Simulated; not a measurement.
# GeH₄ (singlet): PBE, r2SCAN, B97M-V over a scan of the scale of all distances, 6-31G, part 2 of 3

Gaussian basis; 6-31G, all electrons in the functionals. Earlier steps stand in the parts before.

## (16) r2SCAN, 2.008

Contents of in.yaml:

```yaml
crystal:
  periodic: [false, false, false]
  atoms:
    - {symbol: Ge, position_ang: [0.000000, 0.000000, 0.000000]}
    - {symbol: H, position_ang: [1.775722, 1.781495, 1.779182]}
    - {symbol: H, position_ang: [-1.782875, -1.775114, 1.778408]}
    - {symbol: H, position_ang: [-1.774721, 1.776102, -1.785562]}
    - {symbol: H, position_ang: [1.781874, -1.782483, -1.772028]}
basis:
  gaussian: {orbitals: 6-31G}
magnetization: {spin_polarized: true, initial_magnetization: 0}
hamiltonian: {xc: {name: r2SCAN}}
```

The run is started by

```bash
$ dft run in.yaml --threads 1 --pin off --events-out ev --progress --plain --max-ram 2393MiB
```

Output (excerpt; [...] marks lines left out):

```text
Functional definition: r2SCAN
  name "r2SCAN"
  cite "Furness, Kaplan, Ning, Perdew & Sun, J. Phys. Chem. Lett. 11, 8208 (2020) doi:10.1021/acs.jpclett.0c02405"
  cite "Furness, Kaplan, Ning, Perdew & Sun, J. Phys. Chem. Lett. 11, 9248 (2020) doi:10.1021/acs.jpclett.0c03077"
  parent r2scan
[...]
394 factors; integrals over basis functions are off by at most 4.5e-4 eV
[...]
mean field -56561.08240773 eV, -2078.5814400055 hartree, gradient 6.6e-6 eV, S^2 2.271060; 19 other end points of the search recorded, 0 dependent functions left out
reference -56561.08242195 eV, -2078.5814405280 hartree; 18, 18 occupied and 19, 19 virtual orbitals, 394 factors
Total energy: -56561.08242195 eV, -2078.5814405280 hartree
```

Wall time 21 s (1 thread of Arm Neoverse V1, shared host).

From the report: ⟨S²⟩ of the determinant 2.271 (pure singlet: 0.00). The determinant is far from a pure spin state, so its energy mixes those of several spin states (harmless only where they are near-degenerate, as at dissociation).

From 1.000: +1091.8 kJ/mol.

## (17) r2SCAN, 2.405

Contents of in.yaml:

```yaml
crystal:
  periodic: [false, false, false]
  atoms:
    - {symbol: Ge, position_ang: [0.000000, 0.000000, 0.000000]}
    - {symbol: H, position_ang: [2.126799, 2.133713, 2.130943]}
    - {symbol: H, position_ang: [-2.135365, -2.126070, 2.130015]}
    - {symbol: H, position_ang: [-2.125600, 2.127254, -2.138584]}
    - {symbol: H, position_ang: [2.134166, -2.134897, -2.122374]}
basis:
  gaussian: {orbitals: 6-31G}
magnetization: {spin_polarized: true, initial_magnetization: 0}
hamiltonian: {xc: {name: r2SCAN}}
output: {forces: true}
```

Launched as before.

Output:

```text
Functional definition: r2SCAN
  name "r2SCAN"
  cite "Furness, Kaplan, Ning, Perdew & Sun, J. Phys. Chem. Lett. 11, 8208 (2020) doi:10.1021/acs.jpclett.0c02405"
  cite "Furness, Kaplan, Ning, Perdew & Sun, J. Phys. Chem. Lett. 11, 9248 (2020) doi:10.1021/acs.jpclett.0c03077"
  parent r2scan
  parameter k0 = 0.174
  parameter k1 = 0.065
  parameter a1 = 4.9479
  exchange = r2scan_x(k0 = k0, k1 = k1, a1 = a1)
  correlation = r2scan_c
390 factors; integrals over basis functions are off by at most 5.2e-4 eV
mean field evaluation 1: about -56551.3274 eV, gradient 1.4e1 eV
mean field evaluation 2: about -56479.4436 eV, gradient 5.5e1 eV
mean field evaluation 4: about -56511.6292 eV, gradient 5.1e1 eV
mean field evaluation 8: about -56556.6909 eV, gradient 6.2e-2 eV
mean field evaluation 16: about -56556.9052 eV, gradient 1.4e0 eV
mean field evaluation 32: about -56557.9305 eV, gradient 2.4e0 eV
mean field evaluation 64: about -56560.2563 eV, gradient 2.5e-1 eV
mean field evaluation 96: about -56560.2585 eV, gradient 7.5e-6 eV
mean field evaluation 128: about -56558.5605 eV, gradient 2.2e0 eV
mean field evaluation 160: about -56559.4623 eV, gradient 3.6e0 eV
mean field evaluation 192: about -56559.9815 eV, gradient 1.9e-1 eV
mean field evaluation 224: about -56559.9822 eV, gradient 4.0e-2 eV
mean field evaluation 256: about -56558.6274 eV, gradient 6.2e0 eV
mean field evaluation 288: about -56559.7733 eV, gradient 2.0e0 eV
mean field evaluation 320: about -56560.2584 eV, gradient 1.4e-2 eV
mean field -56560.25845318 eV, -2078.5511602341 hartree, gradient 5.3e-6 eV, S^2 2.740854; 20 other end points of the search recorded, 0 dependent functions left out
the calculation of the forces begins
reference -56560.25846944 eV, -2078.5511608317 hartree; 18, 18 occupied and 19, 19 virtual orbitals, 390 factors
WARN: the results are in doubt because the forces break the atoms' symmetry
Total energy: -56560.25846944 eV, -2078.5511608317 hartree
Atom 0 at     0.000000     0.000000     0.000000 Å, force    -0.123216    -0.123617    -0.123457 eV/Å
Atom 1 at     2.126799     2.133713     2.130943 Å, force    -0.037092    -0.037212    -0.037164 eV/Å
Atom 2 at    -2.135365    -2.126070     2.130015 Å, force     0.143097     0.142542    -0.124994 eV/Å
Atom 3 at    -2.125600     2.127254    -2.138584 Å, force     0.142484    -0.124809     0.143317 eV/Å
Atom 4 at     2.134166    -2.134897    -2.122374 Å, force    -0.125273     0.143097     0.142298 eV/Å
Dipole moment:     0.094570     0.094877     0.094754 e Å
In doubt: the forces break the atoms' symmetry
```

It took 32 s on 1 thread of Arm Neoverse V1, shared host.

From the report: ⟨S²⟩ of the determinant 2.741 (pure singlet: 0.00). The determinant is far from a pure spin state, so its energy mixes those of several spin states (harmless only where they are near-degenerate, as at dissociation). Mind the lines of doubt at the end of the log.

From 1.000: +1171.3 kJ/mol.

## (18) B97M-V, 0.892

Contents of in.yaml:

```yaml
crystal:
  periodic: [false, false, false]
  atoms:
    - {symbol: Ge, position_ang: [0.000000, 0.000000, 0.000000]}
    - {symbol: H, position_ang: [0.788817, 0.791381, 0.790354]}
    - {symbol: H, position_ang: [-0.791994, -0.788547, 0.790010]}
    - {symbol: H, position_ang: [-0.788372, 0.788986, -0.793188]}
    - {symbol: H, position_ang: [0.791549, -0.791820, -0.787176]}
basis:
  gaussian: {orbitals: 6-31G}
hamiltonian: {xc: {name: B97M-V}}
```

The command is unchanged.

Output (excerpt; [...] marks lines left out):

```text
Functional definition: B97M-V
  name "B97M-V"
  cite "Mardirossian & Head-Gordon, J. Chem. Phys. 142, 074111 (2015) doi:10.1063/1.4907719"
  cite "Becke, J. Chem. Phys. 107, 8554 (1997) doi:10.1063/1.475007"
  cite "Vydrov & Van Voorhis, J. Chem. Phys. 133, 244103 (2010) doi:10.1063/1.3521275"
  # Of w^i u^j: cxij and so on, Table III.
[...]
  gx(w, u) = cx00 + cx01*u + cx02*u^2 + (cx10 + cx11*u)*w
[...]
      + integral(e_c_pw_mod_opposite_spin*gos(b97_w_opposite, b97_u_opposite)) + vv10(b, c)
378 factors; integrals over basis functions are off by at most 6.5e-4 eV
[...]
mean field -56561.33391526 eV, -2078.5906827368 hartree, gradient 2.4e-5 eV, S^2 0.000000; 0 other end points of the search recorded, 0 dependent functions left out
reference -56561.33396288 eV, -2078.5906844868 hartree; 18, 18 occupied and 19, 19 virtual orbitals, 378 factors
Total energy: -56561.33396288 eV, -2078.5906844868 hartree
```

Wall time 2.5 s (1 thread of Arm Neoverse V1, shared host).

## (19) B97M-V, 1.000

Contents of in.yaml:

```yaml
crystal:
  periodic: [false, false, false]
  atoms:
    - {symbol: Ge, position_ang: [0.000000, 0.000000, 0.000000]}
    - {symbol: H, position_ang: [0.884324, 0.887199, 0.886047]}
    - {symbol: H, position_ang: [-0.887886, -0.884021, 0.885661]}
    - {symbol: H, position_ang: [-0.883825, 0.884513, -0.889224]}
    - {symbol: H, position_ang: [0.887387, -0.887691, -0.882484]}
basis:
  gaussian: {orbitals: 6-31G}
hamiltonian: {xc: {name: B97M-V}}
```

The command is unchanged.

Output (excerpt; [...] marks lines left out):

```text
Functional definition: B97M-V
  name "B97M-V"
  cite "Mardirossian & Head-Gordon, J. Chem. Phys. 142, 074111 (2015) doi:10.1063/1.4907719"
  cite "Becke, J. Chem. Phys. 107, 8554 (1997) doi:10.1063/1.475007"
  cite "Vydrov & Van Voorhis, J. Chem. Phys. 133, 244103 (2010) doi:10.1063/1.3521275"
  # Of w^i u^j: cxij and so on, Table III.
[...]
  gx(w, u) = cx00 + cx01*u + cx02*u^2 + (cx10 + cx11*u)*w
[...]
      + integral(e_c_pw_mod_opposite_spin*gos(b97_w_opposite, b97_u_opposite)) + vv10(b, c)
378 factors; integrals over basis functions are off by at most 4.6e-4 eV
[...]
mean field -56562.54478448 eV, -2078.6351813598 hartree, gradient 1.1e-5 eV, S^2 0.000000; 0 other end points of the search recorded, 0 dependent functions left out
reference -56562.54483258 eV, -2078.6351831275 hartree; 18, 18 occupied and 19, 19 virtual orbitals, 378 factors
Total energy: -56562.54483258 eV, -2078.6351831275 hartree
```

It took 2.5 s on 1 thread of Arm Neoverse V1, shared host.

## (20) B97M-V, 1.108

Contents of in.yaml:

```yaml
crystal:
  periodic: [false, false, false]
  atoms:
    - {symbol: Ge, position_ang: [0.000000, 0.000000, 0.000000]}
    - {symbol: H, position_ang: [0.979831, 0.983016, 0.981740]}
    - {symbol: H, position_ang: [-0.983777, -0.979495, 0.981313]}
    - {symbol: H, position_ang: [-0.979278, 0.980040, -0.985260]}
    - {symbol: H, position_ang: [0.983225, -0.983562, -0.977792]}
basis:
  gaussian: {orbitals: 6-31G}
hamiltonian: {xc: {name: B97M-V}}
```

Launched as before.

Output:

```text
Functional definition: B97M-V
  name "B97M-V"
  cite "Mardirossian & Head-Gordon, J. Chem. Phys. 142, 074111 (2015) doi:10.1063/1.4907719"
  cite "Becke, J. Chem. Phys. 107, 8554 (1997) doi:10.1063/1.475007"
  cite "Vydrov & Van Voorhis, J. Chem. Phys. 133, 244103 (2010) doi:10.1063/1.3521275"
  # Of w^i u^j: cxij and so on, Table III.
  parameter cx00 = 1.000
  parameter cx01 = 1.308
  parameter cx02 = 1.901
  parameter cx10 = 0.416
  parameter cx11 = 3.070
  parameter css00 = 1.000
  parameter css02 = -1.855
  parameter css10 = -5.668
  parameter css32 = -20.497
  parameter css42 = -20.364
  parameter cos00 = 1.000
  parameter cos01 = 1.573
  parameter cos03 = -6.298
  parameter cos10 = 2.535
  parameter cos32 = -6.427
  parameter b = 6.0
  parameter c = 0.01
  gx(w, u) = cx00 + cx01*u + cx02*u^2 + (cx10 + cx11*u)*w
  gss(w, u) = css00 + css02*u^2 + css10*w + (css32*w^3 + css42*w^4)*u^2
  gos(w, u) = cos00 + cos01*u + cos03*u^3 + cos10*w + cos32*w^3*u^2
  exchange = spin_sum(e_x_unif_s*gx(b97_w, b97_u_x))
  correlation = spin_sum(e_c_pw_mod_same_spin*gss(b97_w, b97_u_same))
      + integral(e_c_pw_mod_opposite_spin*gos(b97_w_opposite, b97_u_opposite)) + vv10(b, c)
378 factors; integrals over basis functions are off by at most 3.4e-4 eV
mean field evaluation 1: about -56561.7634 eV, gradient 8.3e0 eV
mean field evaluation 2: about -56561.8367 eV, gradient 8.1e0 eV
mean field evaluation 4: about -56561.9031 eV, gradient 4.7e-2 eV
mean field evaluation 8: about -56561.8964 eV, gradient 2.3e-5 eV
mean field -56561.89638824 eV, -2078.6113532373 hartree, gradient 6.7e-5 eV, S^2 0.000000; 0 other end points of the search recorded, 0 dependent functions left out
reference -56561.89643694 eV, -2078.6113550272 hartree; 18, 18 occupied and 19, 19 virtual orbitals, 378 factors
Total energy: -56561.89643694 eV, -2078.6113550272 hartree
```

Wall time 2.2 s (1 thread of Arm Neoverse V1, shared host).

From 1.000: +62.6 kJ/mol.

## (21) B97M-V, 1.304

Contents of in.yaml:

```yaml
crystal:
  periodic: [false, false, false]
  atoms:
    - {symbol: Ge, position_ang: [0.000000, 0.000000, 0.000000]}
    - {symbol: H, position_ang: [1.153158, 1.156907, 1.155405]}
    - {symbol: H, position_ang: [-1.157803, -1.152763, 1.154902]}
    - {symbol: H, position_ang: [-1.152508, 1.153405, -1.159548]}
    - {symbol: H, position_ang: [1.157153, -1.157549, -1.150759]}
basis:
  gaussian: {orbitals: 6-31G}
hamiltonian: {xc: {name: B97M-V}}
```

Same command.

Output:

```text
Functional definition: B97M-V
  name "B97M-V"
  cite "Mardirossian & Head-Gordon, J. Chem. Phys. 142, 074111 (2015) doi:10.1063/1.4907719"
  cite "Becke, J. Chem. Phys. 107, 8554 (1997) doi:10.1063/1.475007"
  cite "Vydrov & Van Voorhis, J. Chem. Phys. 133, 244103 (2010) doi:10.1063/1.3521275"
  # Of w^i u^j: cxij and so on, Table III.
  parameter cx00 = 1.000
  parameter cx01 = 1.308
  parameter cx02 = 1.901
  parameter cx10 = 0.416
  parameter cx11 = 3.070
  parameter css00 = 1.000
  parameter css02 = -1.855
  parameter css10 = -5.668
  parameter css32 = -20.497
  parameter css42 = -20.364
  parameter cos00 = 1.000
  parameter cos01 = 1.573
  parameter cos03 = -6.298
  parameter cos10 = 2.535
  parameter cos32 = -6.427
  parameter b = 6.0
  parameter c = 0.01
  gx(w, u) = cx00 + cx01*u + cx02*u^2 + (cx10 + cx11*u)*w
  gss(w, u) = css00 + css02*u^2 + css10*w + (css32*w^3 + css42*w^4)*u^2
  gos(w, u) = cos00 + cos01*u + cos03*u^3 + cos10*w + cos32*w^3*u^2
  exchange = spin_sum(e_x_unif_s*gx(b97_w, b97_u_x))
  correlation = spin_sum(e_c_pw_mod_same_spin*gss(b97_w, b97_u_same))
      + integral(e_c_pw_mod_opposite_spin*gos(b97_w_opposite, b97_u_opposite)) + vv10(b, c)
378 factors; integrals over basis functions are off by at most 3.9e-4 eV
mean field evaluation 1: about -56558.7470 eV, gradient 8.9e0 eV
mean field evaluation 2: about -56558.4950 eV, gradient 1.3e1 eV
mean field evaluation 4: about -56558.9645 eV, gradient 3.7e-1 eV
mean field evaluation 8: about -56558.9535 eV, gradient 5.3e-4 eV
mean field -56558.95354357 eV, -2078.5032056906 hartree, gradient 1.1e-5 eV, S^2 0.000000; 0 other end points of the search recorded, 0 dependent functions left out
reference -56558.95359316 eV, -2078.5032075128 hartree; 18, 18 occupied and 19, 19 virtual orbitals, 378 factors
Total energy: -56558.95359316 eV, -2078.5032075128 hartree
```

Wall time 2.5 s (1 thread of Arm Neoverse V1, shared host).

From 1.000: +346.5 kJ/mol.

## (22) B97M-V, 1.471

Contents of in.yaml:

```yaml
crystal:
  periodic: [false, false, false]
  atoms:
    - {symbol: Ge, position_ang: [0.000000, 0.000000, 0.000000]}
    - {symbol: H, position_ang: [1.300840, 1.305069, 1.303375]}
    - {symbol: H, position_ang: [-1.306080, -1.300395, 1.302808]}
    - {symbol: H, position_ang: [-1.300107, 1.301119, -1.308049]}
    - {symbol: H, position_ang: [1.305347, -1.305793, -1.298134]}
basis:
  gaussian: {orbitals: 6-31G}
magnetization: {spin_polarized: true, initial_magnetization: 0}
hamiltonian: {xc: {name: B97M-V}}
```

Launched as before.

Output:

```text
Functional definition: B97M-V
  name "B97M-V"
  cite "Mardirossian & Head-Gordon, J. Chem. Phys. 142, 074111 (2015) doi:10.1063/1.4907719"
  cite "Becke, J. Chem. Phys. 107, 8554 (1997) doi:10.1063/1.475007"
  cite "Vydrov & Van Voorhis, J. Chem. Phys. 133, 244103 (2010) doi:10.1063/1.3521275"
  # Of w^i u^j: cxij and so on, Table III.
  parameter cx00 = 1.000
  parameter cx01 = 1.308
  parameter cx02 = 1.901
  parameter cx10 = 0.416
  parameter cx11 = 3.070
  parameter css00 = 1.000
  parameter css02 = -1.855
  parameter css10 = -5.668
  parameter css32 = -20.497
  parameter css42 = -20.364
  parameter cos00 = 1.000
  parameter cos01 = 1.573
  parameter cos03 = -6.298
  parameter cos10 = 2.535
  parameter cos32 = -6.427
  parameter b = 6.0
  parameter c = 0.01
  gx(w, u) = cx00 + cx01*u + cx02*u^2 + (cx10 + cx11*u)*w
  gss(w, u) = css00 + css02*u^2 + css10*w + (css32*w^3 + css42*w^4)*u^2
  gos(w, u) = cos00 + cos01*u + cos03*u^3 + cos10*w + cos32*w^3*u^2
  exchange = spin_sum(e_x_unif_s*gx(b97_w, b97_u_x))
  correlation = spin_sum(e_c_pw_mod_same_spin*gss(b97_w, b97_u_same))
      + integral(e_c_pw_mod_opposite_spin*gos(b97_w_opposite, b97_u_opposite)) + vv10(b, c)
386 factors; integrals over basis functions are off by at most 3.5e-4 eV
mean field evaluation 1: about -56555.7400 eV, gradient 7.4e0 eV
mean field evaluation 2: about -56554.3527 eV, gradient 1.5e1 eV
mean field evaluation 4: about -56556.1685 eV, gradient 2.0e-1 eV
mean field evaluation 8: about -56556.1664 eV, gradient 2.5e-3 eV
mean field evaluation 16: about -56555.1639 eV, gradient 4.2e0 eV
mean field -56556.16641656 eV, -2078.4007806623 hartree, gradient 3.2e-5 eV, S^2 0.000000; 1 other end points of the search recorded, 0 dependent functions left out
reference -56556.16646659 eV, -2078.4007825009 hartree; 18, 18 occupied and 19, 19 virtual orbitals, 386 factors
Total energy: -56556.16646659 eV, -2078.4007825009 hartree
```

Wall time 4.2 s (1 thread of Arm Neoverse V1, shared host).

From the report: ⟨S²⟩ of the determinant 0.000 (pure singlet: 0.00).

From 1.000: +615.4 kJ/mol.

## (23) B97M-V, 1.750

Contents of in.yaml:

```yaml
crystal:
  periodic: [false, false, false]
  atoms:
    - {symbol: Ge, position_ang: [0.000000, 0.000000, 0.000000]}
    - {symbol: H, position_ang: [1.547567, 1.552598, 1.550582]}
    - {symbol: H, position_ang: [-1.553800, -1.547036, 1.549907]}
    - {symbol: H, position_ang: [-1.546694, 1.547898, -1.556142]}
    - {symbol: H, position_ang: [1.552928, -1.553459, -1.544347]}
basis:
  gaussian: {orbitals: 6-31G}
magnetization: {spin_polarized: true, initial_magnetization: 0}
hamiltonian: {xc: {name: B97M-V}}
```

The command is unchanged.

Output:

```text
Functional definition: B97M-V
  name "B97M-V"
  cite "Mardirossian & Head-Gordon, J. Chem. Phys. 142, 074111 (2015) doi:10.1063/1.4907719"
  cite "Becke, J. Chem. Phys. 107, 8554 (1997) doi:10.1063/1.475007"
  cite "Vydrov & Van Voorhis, J. Chem. Phys. 133, 244103 (2010) doi:10.1063/1.3521275"
  # Of w^i u^j: cxij and so on, Table III.
  parameter cx00 = 1.000
  parameter cx01 = 1.308
  parameter cx02 = 1.901
  parameter cx10 = 0.416
  parameter cx11 = 3.070
  parameter css00 = 1.000
  parameter css02 = -1.855
  parameter css10 = -5.668
  parameter css32 = -20.497
  parameter css42 = -20.364
  parameter cos00 = 1.000
  parameter cos01 = 1.573
  parameter cos03 = -6.298
  parameter cos10 = 2.535
  parameter cos32 = -6.427
  parameter b = 6.0
  parameter c = 0.01
  gx(w, u) = cx00 + cx01*u + cx02*u^2 + (cx10 + cx11*u)*w
  gss(w, u) = css00 + css02*u^2 + css10*w + (css32*w^3 + css42*w^4)*u^2
  gos(w, u) = cos00 + cos01*u + cos03*u^3 + cos10*w + cos32*w^3*u^2
  exchange = spin_sum(e_x_unif_s*gx(b97_w, b97_u_x))
  correlation = spin_sum(e_c_pw_mod_same_spin*gss(b97_w, b97_u_same))
      + integral(e_c_pw_mod_opposite_spin*gos(b97_w_opposite, b97_u_opposite)) + vv10(b, c)
394 factors; integrals over basis functions are off by at most 4.1e-4 eV
mean field evaluation 1: about -56551.0429 eV, gradient 1.0e1 eV
mean field evaluation 2: about -56536.2325 eV, gradient 3.9e1 eV
mean field evaluation 4: about -56552.3306 eV, gradient 2.3e-1 eV
mean field evaluation 8: about -56552.3218 eV, gradient 6.4e-2 eV
mean field evaluation 16: about -56552.3577 eV, gradient 4.0e-1 eV
mean field evaluation 32: about -56552.4198 eV, gradient 5.4e-1 eV
mean field evaluation 64: about -56552.4318 eV, gradient 1.1e-2 eV
mean field evaluation 96: about -56551.4940 eV, gradient 9.3e-4 eV
mean field evaluation 128: about -56550.2429 eV, gradient 3.3e0 eV
mean field evaluation 160: about -56551.9956 eV, gradient 1.9e0 eV
mean field evaluation 192: about -56552.2474 eV, gradient 3.4e0 eV
mean field evaluation 224: about -56552.4157 eV, gradient 2.5e-2 eV
mean field evaluation 256: about -56552.4151 eV, gradient 2.9e-2 eV
mean field -56552.43184781 eV, -2078.2635377918 hartree, gradient 2.0e-6 eV, S^2 0.767845; 19 other end points of the search recorded, 0 dependent functions left out
reference -56552.43189968 eV, -2078.2635396981 hartree; 18, 18 occupied and 19, 19 virtual orbitals, 394 factors
Total energy: -56552.43189968 eV, -2078.2635396981 hartree
```

Run time: 92 s. Hardware: 1 thread of Arm Neoverse V1, shared host.

From the report: ⟨S²⟩ of the determinant 0.768 (pure singlet: 0.00). The determinant is far from a pure spin state, so its energy mixes those of several spin states (harmless only where they are near-degenerate, as at dissociation).

From 1.000: +975.7 kJ/mol.

## (24) B97M-V, 2.008

Contents of in.yaml:

```yaml
crystal:
  periodic: [false, false, false]
  atoms:
    - {symbol: Ge, position_ang: [0.000000, 0.000000, 0.000000]}
    - {symbol: H, position_ang: [1.775722, 1.781495, 1.779182]}
    - {symbol: H, position_ang: [-1.782875, -1.775114, 1.778408]}
    - {symbol: H, position_ang: [-1.774721, 1.776102, -1.785562]}
    - {symbol: H, position_ang: [1.781874, -1.782483, -1.772028]}
basis:
  gaussian: {orbitals: 6-31G}
magnetization: {spin_polarized: true, initial_magnetization: 0}
hamiltonian: {xc: {name: B97M-V}}
```

Same command.

Output:

```text
Functional definition: B97M-V
  name "B97M-V"
  cite "Mardirossian & Head-Gordon, J. Chem. Phys. 142, 074111 (2015) doi:10.1063/1.4907719"
  cite "Becke, J. Chem. Phys. 107, 8554 (1997) doi:10.1063/1.475007"
  cite "Vydrov & Van Voorhis, J. Chem. Phys. 133, 244103 (2010) doi:10.1063/1.3521275"
  # Of w^i u^j: cxij and so on, Table III.
  parameter cx00 = 1.000
  parameter cx01 = 1.308
  parameter cx02 = 1.901
  parameter cx10 = 0.416
  parameter cx11 = 3.070
  parameter css00 = 1.000
  parameter css02 = -1.855
  parameter css10 = -5.668
  parameter css32 = -20.497
  parameter css42 = -20.364
  parameter cos00 = 1.000
  parameter cos01 = 1.573
  parameter cos03 = -6.298
  parameter cos10 = 2.535
  parameter cos32 = -6.427
  parameter b = 6.0
  parameter c = 0.01
  gx(w, u) = cx00 + cx01*u + cx02*u^2 + (cx10 + cx11*u)*w
  gss(w, u) = css00 + css02*u^2 + css10*w + (css32*w^3 + css42*w^4)*u^2
  gos(w, u) = cos00 + cos01*u + cos03*u^3 + cos10*w + cos32*w^3*u^2
  exchange = spin_sum(e_x_unif_s*gx(b97_w, b97_u_x))
  correlation = spin_sum(e_c_pw_mod_same_spin*gss(b97_w, b97_u_same))
      + integral(e_c_pw_mod_opposite_spin*gos(b97_w_opposite, b97_u_opposite)) + vv10(b, c)
394 factors; integrals over basis functions are off by at most 4.5e-4 eV
mean field evaluation 1: about -56547.0883 eV, gradient 1.2e1 eV
mean field evaluation 2: about -56492.6991 eV, gradient 5.6e1 eV
mean field evaluation 4: about -56548.9543 eV, gradient 8.8e0 eV
mean field evaluation 8: about -56549.2596 eV, gradient 6.6e0 eV
mean field evaluation 16: about -56549.9462 eV, gradient 6.8e-1 eV
mean field evaluation 32: about -56550.6574 eV, gradient 1.7e-5 eV
mean field evaluation 64: about -56550.7654 eV, gradient 1.5e-2 eV
mean field evaluation 96: about -56549.8489 eV, gradient 1.4e-4 eV
mean field evaluation 128: about -56549.2072 eV, gradient 2.2e0 eV
mean field evaluation 160: about -56550.2183 eV, gradient 8.8e-2 eV
mean field evaluation 192: about -56550.6574 eV, gradient 8.1e-6 eV
mean field evaluation 224: about -56550.6574 eV, gradient 1.0e-5 eV
mean field evaluation 256: about -56548.1261 eV, gradient 5.9e0 eV
mean field evaluation 288: about -56550.7654 eV, gradient 2.4e-2 eV
mean field -56550.76537820 eV, -2078.2022961634 hartree, gradient 2.5e-5 eV, S^2 1.924816; 19 other end points of the search recorded, 0 dependent functions left out
reference -56550.76543545 eV, -2078.2022982673 hartree; 18, 18 occupied and 19, 19 virtual orbitals, 394 factors
Total energy: -56550.76543545 eV, -2078.2022982673 hartree
```

Wall time 55 s (1 thread of Arm Neoverse V1, shared host).

From the report: ⟨S²⟩ of the determinant 1.925 (pure singlet: 0.00). The determinant is far from a pure spin state, so its energy mixes those of several spin states (harmless only where they are near-degenerate, as at dissociation).

From 1.000: +1136.5 kJ/mol.

[end of part 2 of 3]
